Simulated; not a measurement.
**TiO2: P on a Ti site**

What does P on a Ti site do to the electrons of TiO2 (Imma host)? The defect is relaxed in a supercell and its densities are compared with the perfect crystal's.

Computed with an electronic-structure code (DFT PBE, scalar-relativistic, plane waves, PAW, unless a step's input says otherwise).

## (1) The system as given

The structure is orthorhombic, space group Imma (No. 74). The conventional cell has a = 5.946 Å, b = 6.575 Å, c = 6.575 Å, α = 90.00°, β = 90.00°, γ = 90.00°. Around Ti (site symmetry mm2) lie 6 O at 1.94 to 2.00 Å. Ti (site symmetry 2/m) is surrounded by 6 O at 1.96 to 2.00 Å. O (site symmetry m) has 3 Ti at 1.94 to 2.00 Å in its first shell of neighbours. O (site symmetry m) is surrounded by 3 Ti at 1.96 to 2.00 Å.

As a file:

```
Ti O
1.0
     0.00000    0.00000    6.57480
     5.94632   -6.57474    0.00000
     5.94632    6.57474    0.00000
Ti O
16 32
Direct
  0.75476 0.62500 0.37500
  0.25475 0.62500 0.87500
  0.25476 0.12500 0.37500
  0.75476 0.12500 0.87500
  0.24524 0.87500 0.12500
  0.74524 0.87500 0.62500
  0.74525 0.37500 0.12500
  0.24524 0.37500 0.62500
  0.75000 0.00000 0.25000
  0.25000 0.00000 0.75000
  0.25000 0.50000 0.25000
  0.75000 0.50000 0.75000
  0.25000 0.25000 0.00000
  0.75000 0.25000 0.50000
  0.75000 0.75000 0.00000
  0.25000 0.75000 0.50000
  0.05492 0.99993 0.24993
  0.55492 0.99993 0.74993
  0.55492 0.49993 0.24993
  0.05492 0.49993 0.74993
  0.75038 0.02745 0.47255
  0.25038 0.02745 0.97255
  0.25038 0.52745 0.47255
  0.75038 0.52745 0.97255
  0.05492 0.75007 0.00007
  0.55492 0.75007 0.50007
  0.55492 0.25007 0.00007
  0.05492 0.25007 0.50007
  0.75038 0.22255 0.27745
  0.25038 0.22255 0.77745
  0.25038 0.72255 0.27745
  0.75038 0.72255 0.77745
  0.24962 0.27745 0.22255
  0.74962 0.27745 0.72255
  0.74962 0.77745 0.22255
  0.24962 0.77745 0.72255
  0.24962 0.47255 0.02745
  0.74962 0.47255 0.52745
  0.74962 0.97255 0.02745
  0.24962 0.97255 0.52745
  0.94508 0.74993 0.49993
  0.44508 0.74993 0.99993
  0.44508 0.24993 0.49993
  0.94508 0.24993 0.99993
  0.94508 0.50007 0.25007
  0.44508 0.50007 0.75007
  0.44508 0.00007 0.25007
  0.94508 0.00007 0.75007
```

The runs take a perfect supercell of 48 atoms; the defect goes to fractional position (0.755, 0.625, 0.375).

## (2) The perfect supercell

Input file input.yaml:

```yaml
crystal:
  lattice:
    - [0.0, 0.0, 6.574804]
    - [5.94632, -6.574738, 0.0]
    - [5.94632, 6.574738, 0.0]
  atoms:
    - { symbol: Ti, position: [0.754755, 0.625, 0.375] }
    - { symbol: Ti, position: [0.254755, 0.625, 0.875] }
    - { symbol: Ti, position: [0.254755, 0.125, 0.375] }
    - { symbol: Ti, position: [0.754755, 0.125, 0.875] }
    - { symbol: Ti, position: [0.245245, 0.875, 0.125] }
    - { symbol: Ti, position: [0.745245, 0.875, 0.625] }
    - { symbol: Ti, position: [0.745245, 0.375, 0.125] }
    - { symbol: Ti, position: [0.245245, 0.375, 0.625] }
    - { symbol: Ti, position: [0.75, 0.0, 0.25] }
    - { symbol: Ti, position: [0.25, 0.0, 0.75] }
    - { symbol: Ti, position: [0.25, 0.5, 0.25] }
    - { symbol: Ti, position: [0.75, 0.5, 0.75] }
    - { symbol: Ti, position: [0.25, 0.25, 0.0] }
    - { symbol: Ti, position: [0.75, 0.25, 0.5] }
    - { symbol: Ti, position: [0.75, 0.75, 0.0] }
    - { symbol: Ti, position: [0.25, 0.75, 0.5] }
    - { symbol: O, position: [0.054918, 0.999926, 0.249926] }
    - { symbol: O, position: [0.554918, 0.999926, 0.749926] }
    - { symbol: O, position: [0.554918, 0.499926, 0.249926] }
    - { symbol: O, position: [0.054918, 0.499926, 0.749926] }
    - { symbol: O, position: [0.750384, 0.02745, 0.47255] }
    - { symbol: O, position: [0.250384, 0.02745, 0.97255] }
    - { symbol: O, position: [0.250384, 0.52745, 0.47255] }
    - { symbol: O, position: [0.750384, 0.52745, 0.97255] }
    - { symbol: O, position: [0.054919, 0.750074, 7.4e-05] }
    - { symbol: O, position: [0.554919, 0.750074, 0.500074] }
    - { symbol: O, position: [0.55492, 0.250074, 7.4e-05] }
    - { symbol: O, position: [0.05492, 0.250074, 0.500074] }
    - { symbol: O, position: [0.750383, 0.22255, 0.27745] }
    - { symbol: O, position: [0.250383, 0.22255, 0.77745] }
    - { symbol: O, position: [0.250382, 0.72255, 0.27745] }
    - { symbol: O, position: [0.750382, 0.72255, 0.77745] }
    - { symbol: O, position: [0.249617, 0.27745, 0.22255] }
    - { symbol: O, position: [0.749617, 0.27745, 0.72255] }
    - { symbol: O, position: [0.749618, 0.77745, 0.22255] }
    - { symbol: O, position: [0.249618, 0.77745, 0.72255] }
    - { symbol: O, position: [0.249616, 0.47255, 0.02745] }
    - { symbol: O, position: [0.749616, 0.47255, 0.52745] }
    - { symbol: O, position: [0.749616, 0.97255, 0.02745] }
    - { symbol: O, position: [0.249616, 0.97255, 0.52745] }
    - { symbol: O, position: [0.94508, 0.749926, 0.499926] }
    - { symbol: O, position: [0.44508, 0.749926, 0.999926] }
    - { symbol: O, position: [0.445081, 0.249926, 0.499926] }
    - { symbol: O, position: [0.945081, 0.249926, 0.999926] }
    - { symbol: O, position: [0.945081, 0.500074, 0.250074] }
    - { symbol: O, position: [0.445081, 0.500074, 0.750074] }
    - { symbol: O, position: [0.445082, 7.5e-05, 0.250074] }
    - { symbol: O, position: [0.945082, 7.5e-05, 0.750074] }
basis:
  ecutwfc: 420
  fft_grid_basis: typed
kpoints:
  mp_grid: { grid: [2, 2, 2] }
hamiltonian:
  xc: pbe
  pseudopotentials: { kind: paw }
scf:
  occupations: { method: gaussian, width: 0.05 }
output:
  forces: true
  stress: false
  eigenvalues: true
  bader: false
  write_density: true
  volumetric_format: npy
```

Run with:

```bash
$ dft run input.yaml --threads 4 --pin off --max-ram 10240MiB --backend cpu --events-out ev --progress --plain --runs-dir out
```

What it wrote, shortened:

```text
Warning: the atoms were moved onto the symmetric positions of the space group found under crystal.symmetry.tolerance 1.0e-5 (fractional; no operation is sought that the atoms, as they stand in a round, miss by more than twice it, and no atom is moved by as much as it), and the run uses [...]
Warning: RAYON_NUM_THREADS=4 ignored (pool sized by the plan → 4); use --threads N
[...]
Pseudopotentials: kind: paw
Pseudopotential: Ti, paw, valence charge 12, recommended cutoff 420 eV (normal), Ti.paw
Pseudopotential: O, paw, valence charge 6, recommended cutoff 420 eV (normal), O.paw
Functional definition: PBE
[...]
Crystal: 48 atoms, lattice volume = 514.090 Å³
Basis set: ecut = 420 eV, 10071 PW (Γ), exchange–correlation on 90×120×120 points (8 copies of the dense FFT grid, shifted against one another)
[...]
SCF iter   1: F=—  HF=-58218.279504 eV  |F-HF|=—  |Δ(HF+E_count)|=         —  Δρ=2.01e-3  dr2=1.02e-2  ethr=1.77e-3  ⟨swp⟩=4.5  Hψ=5389  notcnv=0  defer=1
[...]
SCF iter   8: F=-58218.292421 eV  HF=-58218.292421 eV  |F-HF|=2.54e-8  |Δ(HF+E_count)|=   5.67e-7  Δρ=4.16e-6  dr2=8.91e-8  ethr=2.60e-11  ⟨swp⟩=6.5  Hψ=5437  notcnv=0
[...]
SCF converged after 8 iterations
Free energy (F): -58218.292421 eV
[...]
E sigma→0 (E₀):  -58218.292421 eV
Fermi energy:    9.609309 eV
[...]
--- Forces (eV/Å), atoms counted from 1 ---
  atom   1  Ti     0.00000000    -0.00000000    -0.00134508
  atom   2  Ti     0.00000000     0.00000000    -0.00134508
  atom   3  Ti     0.00000000     0.00000000    -0.00134508
  atom   4  Ti     0.00000000     0.00000000    -0.00134508
  atom   5  Ti     0.00000000    -0.00000000     0.00134508
  atom   6  Ti     0.00000000    -0.00000000     0.00134508
  atom   7  Ti     0.00000000    -0.00000000     0.00134508
  atom   8  Ti     0.00000000     0.00000000     0.00134508
[...]
--- Band table (eV; the first three rows and the last of 6) ---
[...]
```

It took 12 s on 4 threads of AMD EPYC 7R43 (Zen 3), shared host; peak memory 2.8 GiB.

[end of part 1 of 4]
